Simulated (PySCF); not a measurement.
# SeO2 (selenium dioxide) at 6 levels

Aim: a comparison of 6 runs (B3LYP/6-31G*, B2PLYP/def2-TZVPP, B3LYP/def2-TZVPP, BHLYP/def2-TZVPP, r2SCAN/def2-TZVPP, wB97X/def2-TZVPP) of SeO2 (selenium dioxide). The job is set up through a Python script.

The calculation is run with PySCF 2.14.0.

1 further run of the same task is left out (set aside as unsound or not needed).

## Step 1: Starting point

SeO2: 3 atoms, total charge 0, spin state singlet. SMILES: `O=[Se]=O`. Geometry: relaxed at PBE0-D4/def2-TZVP.

Bond lengths: O1–Se2 1.599 Å, Se2–O3 1.599 Å. Angles: O1–Se2–O3 113.8°.

## Step 2: A single-point energy at B3LYP/6-31G(d) (spherical functions) (run 1)

run.py

```python
from pyscf import gto, dft

mol = gto.M(
    atom='O 0.450000 -1.291360 0.094840; Se -0.515880 -0.067700 -0.261270; O 0.065880 1.359070 0.166440',
    verbose=3,
    max_memory=1860,
    basis='6-31g*',
)

ks = dft.RKS(mol, xc='b3lyp')
ks.conv_tol = 1e-10
ks.grids.level = 5
ks.kernel()
if not ks.converged:
    ks = ks.newton().run(ks.mo_coeff, ks.mo_occ)

e_tot = ks.e_tot
print('E(%s) = %.9f' % ('B3LYP', e_tot))
```

Started as:

```console
$ OMP_NUM_THREADS=1 python run.py
```

Standard output:

```text
converged SCF energy = -2551.6435322573
E(B3LYP) = -2551.643532257
```

Run time: 7.5 s. Hardware: 1 thread of Arm Neoverse V1, shared host; peak memory 0.32 GiB.

## Step 3: The energy at B2PLYP/def2-TZVPP (run 2)

calc.py

```python
from pyscf import gto, dft, mp

mol = gto.M(
    atom=[
    ('O', (0.450000, -1.291360, 0.094840)),
    ('Se', (-0.515880, -0.067700, -0.261270)),
    ('O', (0.065880, 1.359070, 0.166440)),
],
    basis='def2-tzvpp',
    charge=0,
    spin=0,
    max_memory=1860,
    verbose=3,
)

calc0 = dft.RKS(mol, xc='0.53*HF + 0.47*B88, 0.73*LYP')
calc0.conv_tol = 1e-10
calc0.grids.level = 5
calc0.kernel()
if not calc0.converged:
    calc0 = calc0.newton().run(calc0.mo_coeff, calc0.mo_occ)

pt = mp.MP2(calc0, frozen=11).run()
etot = calc0.e_tot + 0.27 * pt.e_corr
print('PT2 part  %.8f' % (0.27 * pt.e_corr))
print('E(%s) = %.9f' % ('B2PLYP', etot))
```

Started as:

```console
$ OMP_NUM_THREADS=1 python calc.py
```

Standard output:

```text
converged SCF energy = -2551.28101819959
E(RMP2) = -2552.25518831898  E_corr = -0.974170119386222
E(SCS-RMP2) = -2552.20551931864  E_corr = -0.924501119048341
PT2 part  -0.26302593
E(B2PLYP) = -2551.544044132
```

It took 16 s on 1 thread of Arm Neoverse V1, shared host; peak memory 0.57 GiB.

Runs 3 to 4 aren't shown in full; the table further down has their settings and results.

## Step 4: The energy at r2SCAN/def2-TZVPP (run 5)

run.py

```python
# selenium dioxide
from pyscf import gto, dft

system = gto.M(
    atom='''
O      0.450000    -1.291360     0.094840
Se    -0.515880    -0.067700    -0.261270
O      0.065880     1.359070     0.166440
''',
    charge=0,
    max_memory=1860,
    basis='def2-tzvpp',
    verbose=3,
)

mf = dft.RKS(system)
mf.xc = 'r2scan'
mf.grids.level = 5
mf.conv_tol = 1e-10
mf.kernel()
if not mf.converged:
    mf = mf.newton().run(mf.mo_coeff, mf.mo_occ)

e_final = mf.e_tot
print('E(%s) = %.9f' % ('R2SCAN', e_final))
```

Started as:

```console
$ OMP_NUM_THREADS=1 python run.py
```

Standard output:

```text
converged SCF energy = -2551.92770347903
E(R2SCAN) = -2551.927703479
```

Wall time 29 s (1 thread of Arm Neoverse V1, shared host); peak memory 0.6 GiB.

## Step 5: The energy at wB97X/def2-TZVPP (run 6)

calc.py

```python
from pyscf import gto, dft

molecule = gto.Mole()
molecule.atom = '''
O        0.450000      -1.291360       0.094840
Se      -0.515880      -0.067700      -0.261270
O        0.065880       1.359070       0.166440
'''
molecule.basis = 'def2-tzvpp'
molecule.max_memory = 1860
molecule.verbose = 4
molecule.spin = 0
molecule.build()

myscf = dft.RKS(molecule, xc='wb97x')
myscf.grids.level = 5
myscf.conv_tol = 1e-10
myscf.kernel()
if not myscf.converged:
    myscf = myscf.newton().run(myscf.mo_coeff, myscf.mo_occ)

energy = myscf.e_tot
print('E(%s) = %.9f' % ('WB97X', energy))
```

Started as:

```console
$ OMP_NUM_THREADS=1 python calc.py
```

Standard output:

```text
PySCF version 2.14.0

[INPUT] num. atoms = 3
[INPUT] num. electrons = 50
[INPUT] charge = 0
[INPUT] spin (= nelec alpha-beta = 2S) = 0
[INPUT] symmetry False subgroup None
[INPUT] Mole.unit = angstrom
[INPUT] Symbol           X                Y                Z      unit          X                Y                Z       unit  Magmom
[INPUT]  1 O      0.450000000000  -1.291360000000   0.094840000000 AA    0.850376756054  -2.440316728218   0.179221625654 Bohr   0.0
[INPUT]  2 Se    -0.515880000000  -0.067700000000  -0.261270000000 AA   -0.974871913141  -0.127934458633  -0.493728744565 Bohr   0.0
[INPUT]  3 O      0.065880000000   1.359070000000   0.166440000000 AA    0.124495157086   2.568270084113   0.314526016173 Bohr   0.0

nuclear repulsion = 192.664803130681
number of shells = 38
number of NR pGTOs = 195
number of NR cGTOs = 110
basis = def2-tzvpp
ecp = {}

******** <class 'pyscf.dft.rks.RKS'> ********
method = RKS
initial guess = minao
damping factor = 0
level_shift factor = 0
DIIS = <class 'pyscf.scf.diis.CDIIS'>
diis_start_cycle = 1
diis_space = 8
diis_damp = 0
SCF conv_tol = 1e-10
SCF conv_tol_grad = None
SCF max_cycles = 50
direct_scf = True
direct_scf_tol = 1e-13
XC library pyscf.dft.libxc version 7.0.0
    S. Lehtola, C. Steigemann, M. J.T. Oliveira, and M. A.L. Marques.,  SoftwareX 7, 1–5 (2018)
XC functionals = wb97x
radial grids:
    Treutler-Ahlrichs [JCP 102, 346 (1995); DOI:10.1063/1.469408] (M4) radial grids

becke partition: Becke, JCP 88, 2547 (1988); DOI:10.1063/1.454033
pruning grids: <function nwchem_prune>
grids dens level: 5
symmetrized grids: False
atomic radii adjust function: <function treutler_atomic_radii_adjust>
small_rho_cutoff = 0
Set gradient conv threshold to 1e-05
Initial guess from minao.
tot grids = 130696
init E= -2551.45870434936
  HOMO = -0.367161814735958  LUMO = -0.17815848528835  gap/eV = 5.14304
cycle= 1 E= -2551.73585021184  delta_E= -0.277  |g|= 1.18  |ddm|= 2.13
  HOMO = -0.285032055861497  LUMO = -0.0644755065073852  gap/eV = 6.00165
cycle= 2 E= -2551.44926163649  delta_E= 0.287  |g|= 1.79  |ddm|= 1.58
  HOMO = -0.427439752054703  LUMO = -0.0850806076441373  gap/eV = 9.31607
cycle= 3 E= -2551.99092046489  delta_E= -0.542  |g|= 0.0509  |ddm|= 0.908
  HOMO = -0.420728717516914  LUMO = -0.0678307810907413  gap/eV = 9.60284
cycle= 4 E= -2551.99143922694  delta_E= -0.000519  |g|= 0.0223  |ddm|= 0.057
  HOMO = -0.424537077499178  LUMO = -0.0685960082956569  gap/eV = 9.68565
cycle= 5 E= -2551.99154687551  delta_E= -0.000108  |g|= 0.00578  |ddm|= 0.0148
  HOMO = -0.424308363182421  LUMO = -0.0682138309383262  gap/eV = 9.68983
cycle= 6 E= -2551.99155714201  delta_E= -1.03e-05  |g|= 0.00186  |ddm|= 0.00586
  HOMO = -0.424411290167603  LUMO = -0.0682369037608339  gap/eV = 9.69200
cycle= 7 E= -2551.99155942296  delta_E= -2.28e-06  |g|= 0.000419  |ddm|= 0.00302
  HOMO = -0.424464618300165  LUMO = -0.0682804318123118  gap/eV = 9.69227
cycle= 8 E= -2551.9915595918  delta_E= -1.69e-07  |g|= 0.000333  |ddm|= 0.000887
  HOMO = -0.424465111872403  LUMO = -0.0682742585957783  gap/eV = 9.69245
cycle= 9 E= -2551.99155961154  delta_E= -1.97e-08  |g|= 0.000157  |ddm|= 0.000228
  HOMO = -0.424463696489766  LUMO = -0.0682637492250535  gap/eV = 9.69269
cycle= 10 E= -2551.99155961748  delta_E= -5.94e-09  |g|= 1.17e-05  |ddm|= 0.000131
  HOMO = -0.424465382555695  LUMO = -0.0682654944461518  gap/eV = 9.69269
cycle= 11 E= -2551.99155961756  delta_E= -8.28e-11  |g|= 1.76e-06  |ddm|= 2.54e-05
  HOMO = -0.424465390287891  LUMO = -0.0682654206446429  gap/eV = 9.69269
Extra cycle  E= -2551.99155961756  delta_E= -2.73e-12  |g|= 1.34e-06  |ddm|= 3.57e-06
converged SCF energy = -2551.99155961756
E(WB97X) = -2551.991559618
```

It took 30 s on 1 thread of Arm Neoverse V1, shared host; peak memory 0.58 GiB.

## Step 6: All runs side by side

```tsv
run	level	frozen core orbitals	energy (Eh)	dipole moment (D)	HOMO energy (eV)	LUMO energy (eV)	wall time
1	B3LYP/6-31G* (spherical functions)	–	-2551.643532	2.70	-8.61	-3.95	7.5 s
2	B2PLYP/def2-TZVPP	11	-2551.544044	3.10	-10.61	-2.88	16 s
3	B3LYP/def2-TZVPP	–	-2552.035634	2.84	-8.90	-4.29	16 s
4	BHLYP/def2-TZVPP	–	-2551.895033	3.09	-10.66	-3.21	15 s
5	r2SCAN/def2-TZVPP	–	-2551.927703	2.64	-7.93	-4.87	29 s
6	wB97X/def2-TZVPP	–	-2551.991560	2.97	-11.55	-1.86	30 s
```

## Step 7: What came out

```
            quantity           value
 run 6: total energy  -2551.99156 Eh
run 6: dipole moment          2.97 D
  run 6: HOMO energy       -11.55 eV
  run 6: LUMO energy        -1.86 eV
run 6: HOMO–LUMO gap         9.69 eV
```

**Reading.** The dipole moment (its size) runs from 2.64 D (r2SCAN/def2-TZVPP) to 3.10 D (B2PLYP/def2-TZVPP). A double hybrid's value is that of its SCF part. The HOMO–LUMO gap runs from 3.06 eV (r2SCAN/def2-TZVPP) to 9.69 eV (wB97X/def2-TZVPP). Totals of different functionals can't be ranked against each other. All runs together took 1.9 min, the longest 30 s.
